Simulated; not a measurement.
**BGePH (doublet): from Hartree-Fock to the top rungs at distance Ge2–H4 = 3.430 Å, cc-pVDZ**

How much of the correlation energy of BGePH (doublet) does each wave-function method recover here?

Program: an electronic-structure code, Gaussian basis. Level of theory: cc-pVDZ, core rule «outside noble gas», up to 20 orbitals frozen. These are calculated values, not measurements.

The runs, in order: UHF; CCSD(T) on ROHF; CCSD(T) on UHF; BCCD(T) on ROHF; CISD; CCSDT(Q) on ROHF; CCSDT(Q) on UHF; CASSCF and MRCISD+Q, 3 electrons in 3 orbitals; CASSCF and NEVPT2, 3 electrons in 3 orbitals; CASSCF and MRCISD+Q, 9 electrons in 9 orbitals; CASSCF and NEVPT2, 9 electrons in 9 orbitals.

21 further runs of the same task are left out: 2 for a mislabelled method, 13 that didn't finish, 6 set aside as unsound or not needed.

## (1) The system

The geometry derives from a PBE0/def2-TZVP stationary point (not a proven minimum). One bond is set to the value named and the two fragments are kept rigid. No spin-orbit coupling is included. The filled d shell of Ge may be among the frozen orbitals whatever the setting's name suggests; the logs give the count.

4 atoms, charge 0, spin multiplicity 2.

Atoms are counted from 1 here; the program's logs count them from 0.

Bond lengths: B1–Ge2 2.043 Å, B1–P3 1.739 Å, Ge2–P3 2.391 Å. Angles: Ge2–B1–P3 78.0°, B1–Ge2–P3 45.3°, B1–P3–Ge2 56.7°.

In the tables R marks a restricted open-shell determinant and U an unrestricted one; 'frontier' is the active space of 9 electrons in 9 orbitals; 'pair' is the active space of 3 electrons in 3 orbitals; energies count from the table's Hartree-Fock row.

## (2) UHF

in.yaml

```yaml
crystal:
  periodic: [false, false, false]
  atoms:
    - {symbol: B, position_ang: [0.000000, -1.263228, -0.806805]}
    - {symbol: Ge, position_ang: [0.000000, 0.016924, 0.784936]}
    - {symbol: P, position_ang: [0.000000, 0.289221, -1.590872]}
    - {symbol: H, position_ang: [0.000000, 3.441811, 0.972158]}
basis:
  gaussian: {orbitals: cc-pVDZ}
magnetization: {spin_polarized: true, initial_magnetization: 1}
hamiltonian: {xc: hf}
output: {orbitals: {seedname: orbitals}}
```

Run with:

```
> dft run in.yaml --threads 1 --pin off --events-out ev --progress --plain --max-ram 2393MiB
```

The log of the run:

```text
Functional definition: HF
  name "HF"
  cite "Fock, Z. Phys. 61, 126 (1930) doi:10.1007/BF01340294"
  parent pbe
  exchange = exact_x
  correlation = 0
699 factors; integrals over basis functions are off by at most 8.0e-4 eV
mean field evaluation 1: about -66423.2614 eV, gradient 1.1e1 eV
mean field evaluation 2: about -66423.2968 eV, gradient 1.1e1 eV
mean field evaluation 4: about -66426.7130 eV, gradient 5.1e0 eV
mean field evaluation 8: about -66427.7078 eV, gradient 6.3e-1 eV
mean field evaluation 16: about -66427.8108 eV, gradient 3.2e-4 eV
mean field evaluation 32: about -66427.8105 eV, gradient 9.1e-2 eV
mean field evaluation 64: about -66427.7650 eV, gradient 3.9e-1 eV
mean field evaluation 96: about -66422.6582 eV, gradient 1.2e1 eV
mean field evaluation 128: about -66427.7971 eV, gradient 3.9e-1 eV
mean field evaluation 160: about -66426.0689 eV, gradient 4.3e0 eV
mean field evaluation 192: about -66427.7684 eV, gradient 1.2e-1 eV
mean field evaluation 224: about -66425.1174 eV, gradient 6.0e0 eV
mean field evaluation 256: about -66427.8101 eV, gradient 4.5e-2 eV
mean field evaluation 288: about -66414.8819 eV, gradient 1.4e1 eV
mean field -66427.81077301 eV, -2441.1770195208 hartree, gradient 2.7e-5 eV, S^2 1.316681; 8 other end points of the search recorded, 0 dependent functions left out
reference -66427.81077301 eV, -2441.1770195208 hartree; 27, 26 occupied and 37, 38 virtual orbitals, 699 factors
Total energy: -66427.81077301 eV, -2441.1770195208 hartree
```

Run time: 23 s. Hardware: 1 thread of AMD EPYC 7R43, shared host.

From the report: ⟨S²⟩ of the determinant 1.317 (pure doublet: 0.75). The determinant is far from a pure spin state, so its energy mixes those of several spin states (harmless only where they are near-degenerate, as at dissociation).

## (3) CCSD(T) on ROHF

Edit in.yaml of step 2 so:

```diff
@@ -9,4 +9,3 @@
   gaussian: {orbitals: cc-pVDZ}
-magnetization: {spin_polarized: true, initial_magnetization: 1}
-hamiltonian: {xc: hf}
-output: {orbitals: {seedname: orbitals}}
+magnetization: {spin_polarized: false, initial_magnetization: 1}
+correlation: {method: ccsd_t, electrons: outside_noble_gas}
```

Same command.

The log of the run, cut to the lines that bear on the results:

```text
Functional definition: HF
  name "HF"
  cite "Fock, Z. Phys. 61, 126 (1930) doi:10.1007/BF01340294"
  parent pbe
[...]
699 factors; integrals over basis functions are off by at most 8.0e-4 eV
[...]
mean field -66427.58831214 eV, -2441.1688442347 hartree, gradient 4.1e-6 eV, S^2 0.750000; 1 other end points of the search recorded, 0 dependent functions left out
[...]
determinant -66427.58831214 eV, -2441.1688442347 hartree, with singles and doubles -66435.49076407 eV, -2441.4592539865 hartree
determinant -66427.52390715 eV, -2441.1664773950 hartree, with singles and doubles -66435.48368924 eV, -2441.4589939915 hartree
determinant -66427.52390715 eV, -2441.1664773950 hartree, with singles and doubles -66435.48462028 eV, -2441.4590282065 hartree
determinant -66427.58831214 eV, -2441.1688442347 hartree, with singles and doubles -66435.49101791 eV, -2441.4592633149 hartree
unrestricted determinant -66427.81077301 eV, -2441.1770195208 hartree, S^2 1.3167
20 core orbitals not correlated: weight in the atoms' cores, before any rotation towards them, 1.000 or more for the frozen orbitals, at most 0.000 for the correlated occupied ones
reference -66427.58831214 eV, -2441.1688442347 hartree; 7, 6 occupied and 37, 38 virtual orbitals, 699 factors
second order -7.25829787 eV of doubles, -0.00061690 eV of singles
cycle   1  -7.90270791 eV  change   -2.1e-6 eV  update   3.4e-6
perturbative correction -0.54625297 eV, -0.0200744264 hartree
Total energy: -66436.03727302 eV, -2441.4793378199 hartree
```

Wall time 39 s (1 thread of AMD EPYC 7R43, shared host).

From the report: correlation -8.4490 eV; T1 0.025; largest double amplitude 0.08.

## (4) CCSD(T) on UHF

Edit in.yaml of step 3 so:

```diff
@@ -9,3 +9,3 @@
   gaussian: {orbitals: cc-pVDZ}
-magnetization: {spin_polarized: false, initial_magnetization: 1}
+magnetization: {spin_polarized: true, initial_magnetization: 1}
 correlation: {method: ccsd_t, electrons: outside_noble_gas}
```

Same command.

The log of the run, cut to the lines that bear on the results:

```text
Functional definition: HF
  name "HF"
  cite "Fock, Z. Phys. 61, 126 (1930) doi:10.1007/BF01340294"
  parent pbe
[...]
699 factors; integrals over basis functions are off by at most 8.0e-4 eV
[...]
mean field -66427.81077301 eV, -2441.1770195208 hartree, gradient 9.4e-6 eV, S^2 1.316683; 25 other end points of the search recorded, 0 dependent functions left out
determinant -66427.81077301 eV, -2441.1770195208 hartree, with singles and doubles -66435.41214737 eV, -2441.4563648762 hartree
determinant -66427.77258504 eV, -2441.1756161389 hartree, with singles and doubles -66435.39526046 eV, -2441.4557442937 hartree
determinant -66427.27773433 eV, -2441.1574307107 hartree, with singles and doubles -66434.50911924 eV, -2441.4231792043 hartree
determinant -66426.49746632 eV, -2441.1287563902 hartree, with singles and doubles -66433.99046220 eV, -2441.4041189097 hartree
[...]
determinant -66424.74167514 eV, -2441.0642322544 hartree, with singles and doubles -66431.11914564 eV, -2441.2985999726 hartree
determinant -66427.81077301 eV, -2441.1770195208 hartree, with singles and doubles -66435.46713636 eV, -2441.4583856842 hartree
determinant -66427.77258504 eV, -2441.1756161389 hartree, with singles and doubles -66435.45760974 eV, -2441.4580355874 hartree
determinant -66427.58902963 eV, -2441.1688706018 hartree, with singles and doubles -66435.49035746 eV, -2441.4592390440 hartree
20 core orbitals not correlated: weight in the atoms' cores, before any rotation towards them, 1.000 or more for the frozen orbitals, at most 0.000 for the correlated occupied ones
reference -66427.81077301 eV, -2441.1770195208 hartree; 7, 6 occupied and 37, 38 virtual orbitals, 699 factors
second order -6.71460310 eV of doubles, -0.00000000 eV of singles
cycle   1  -7.65636140 eV  change    1.9e-6 eV  update   4.2e-6
perturbative correction -0.51756666 eV, -0.0190202240 hartree
Total energy: -66435.98470108 eV, -2441.4774058367 hartree
```

Wall time 61 s (1 thread of AMD EPYC 7R43, shared host).

From the report: ⟨S²⟩ of the determinant 1.317 (pure doublet: 0.75); correlation -8.1739 eV; T1 0.074; largest double amplitude 0.08. The determinant is far from a pure spin state, so its energy mixes those of several spin states (harmless only where they are near-degenerate, as at dissociation).

## (5) BCCD(T) on ROHF

Edit in.yaml of step 4 so:

```diff
@@ -9,3 +9,3 @@
   gaussian: {orbitals: cc-pVDZ}
-magnetization: {spin_polarized: true, initial_magnetization: 1}
-correlation: {method: ccsd_t, electrons: outside_noble_gas}
+magnetization: {spin_polarized: false, initial_magnetization: 1}
+correlation: {method: bccd_t, electrons: outside_noble_gas}
```

Same command.

The log of the run, cut to the lines that bear on the results:

```text
Functional definition: HF
  name "HF"
  cite "Fock, Z. Phys. 61, 126 (1930) doi:10.1007/BF01340294"
  parent pbe
[...]
699 factors; integrals over basis functions are off by at most 8.0e-4 eV
[...]
mean field -66427.58831214 eV, -2441.1688442347 hartree, gradient 4.1e-6 eV, S^2 0.750000; 1 other end points of the search recorded, 0 dependent functions left out
[...]
determinant -66427.58831214 eV, -2441.1688442347 hartree, with singles and doubles -66435.49076407 eV, -2441.4592539865 hartree
determinant -66427.52390715 eV, -2441.1664773950 hartree, with singles and doubles -66435.48368924 eV, -2441.4589939915 hartree
determinant -66427.52390715 eV, -2441.1664773950 hartree, with singles and doubles -66435.48462028 eV, -2441.4590282065 hartree
determinant -66427.58831214 eV, -2441.1688442347 hartree, with singles and doubles -66435.49101791 eV, -2441.4592633149 hartree
unrestricted determinant -66427.81077301 eV, -2441.1770195208 hartree, S^2 1.3167
20 core orbitals not correlated: weight in the atoms' cores, before any rotation towards them, 1.000 or more for the frozen orbitals, at most 0.000 for the correlated occupied ones
reference -66427.58831214 eV, -2441.1688442347 hartree; 7, 6 occupied and 37, 38 virtual orbitals, 699 factors
second order -7.25829787 eV of doubles, -0.00061690 eV of singles
cycle   1  -7.86767239 eV  change    3.5e-2 eV  update   1.4e-2
[...]
cycle  13  -7.87456797 eV  change   -6.3e-6 eV  update   1.4e-5
perturbative correction -0.57984970 eV, -0.0213090834 hartree
Total energy: -66436.04272981 eV, -2441.4795383533 hartree
```

Wall time 21 s (1 thread of AMD EPYC 7R43, shared host).

From the report: correlation -8.4544 eV; largest double amplitude 0.08.

## (6) CISD

Edit in.yaml of step 5 so:

```diff
@@ -10,2 +10,2 @@
 magnetization: {spin_polarized: false, initial_magnetization: 1}
-correlation: {method: bccd_t, electrons: outside_noble_gas}
+correlation: {active_space: {ras: {orbitals: [6, 1, 37], electrons: 13, max_holes: 2, max_particles: 2}, fixed_orbitals: true}}
```

Launched as before.

The log of the run:

```text
Functional definition: HF
  name "HF"
  cite "Fock, Z. Phys. 61, 126 (1930) doi:10.1007/BF01340294"
  parent pbe
  exchange = exact_x
  correlation = 0
699 factors; integrals over basis functions are off by at most 8.0e-4 eV
mean field evaluation 1: about -66423.4058 eV, gradient 1.3e1 eV
mean field evaluation 2: about -66423.4412 eV, gradient 1.4e1 eV
mean field evaluation 4: about -66426.7075 eV, gradient 5.9e0 eV
mean field evaluation 8: about -66427.5639 eV, gradient 1.2e0 eV
mean field evaluation 16: about -66416.6113 eV, gradient 1.8e1 eV
mean field evaluation 32: about -66427.5882 eV, gradient 7.6e-2 eV
mean field -66427.58831214 eV, -2441.1688442347 hartree, gradient 4.1e-6 eV, S^2 0.750000; 1 other end points of the search recorded, 0 dependent functions left out
reference -66427.58831214 eV, -2441.1688442347 hartree; 27, 26 occupied and 37, 38 virtual orbitals, 699 factors
state -66434.54077402 eV, -2441.4243424960 hartree
Total energy: -66434.54077402 eV, -2441.4243424960 hartree
```

It took 7 s on 1 thread of AMD EPYC 7R43, shared host.

From the report: 67,617 determinants.

## (7) CCSDT(Q) on ROHF

Edit in.yaml of step 6 so:

```diff
@@ -10,2 +10,2 @@
 magnetization: {spin_polarized: false, initial_magnetization: 1}
-correlation: {active_space: {ras: {orbitals: [6, 1, 37], electrons: 13, max_holes: 2, max_particles: 2}, fixed_orbitals: true}}
+correlation: {method: ccsdt_q, electrons: outside_noble_gas}
```

The command is unchanged.

The log of the run, cut to the lines that bear on the results:

```text
Functional definition: HF
  name "HF"
  cite "Fock, Z. Phys. 61, 126 (1930) doi:10.1007/BF01340294"
  parent pbe
[...]
1245 factors; integrals over basis functions are off by at most 1.7e-7 eV
[...]
mean field -66427.58842433 eV, -2441.1688483575 hartree, gradient 5.5e-6 eV, S^2 0.750000; 1 other end points of the search recorded, 0 dependent functions left out
[...]
determinant -66427.58842433 eV, -2441.1688483575 hartree, with singles and doubles -66435.49087695 eV, -2441.4592581347 hartree
determinant -66427.52401818 eV, -2441.1664814751 hartree, with singles and doubles -66435.48380175 eV, -2441.4589981259 hartree
determinant -66427.52401818 eV, -2441.1664814751 hartree, with singles and doubles -66435.48473256 eV, -2441.4590323328 hartree
determinant -66427.58842433 eV, -2441.1688483575 hartree, with singles and doubles -66435.49113063 eV, -2441.4592674574 hartree
unrestricted determinant -66427.81088208 eV, -2441.1770235291 hartree, S^2 1.3167
20 core orbitals not correlated: weight in the atoms' cores, before any rotation towards them, 1.000 or more for the frozen orbitals, at most 0.000 for the correlated occupied ones
reference -66427.58842433 eV, -2441.1688483575 hartree; 7, 6 occupied and 37, 38 virtual orbitals, 1245 factors
second order -7.25831618 eV of doubles, -0.00061691 eV of singles
cycle   1  -7.46557783 eV  change   -2.1e-1 eV  update   1.4e-1
[...]
cycle  31  -8.47005080 eV  change    1.8e-7 eV  update   1.3e-6
perturbative correction -0.05504408 eV, -0.0020228328 hartree
Total energy: -66436.11351921 eV, -2441.4821398160 hartree
```

It took 2 min on 1 thread of AMD EPYC 7R43, shared host; peak memory 0.88 GiB.

From the report: correlation -8.5251 eV; T1 0.027; largest double amplitude 0.10.

(Part 1 of 2 ends here.)
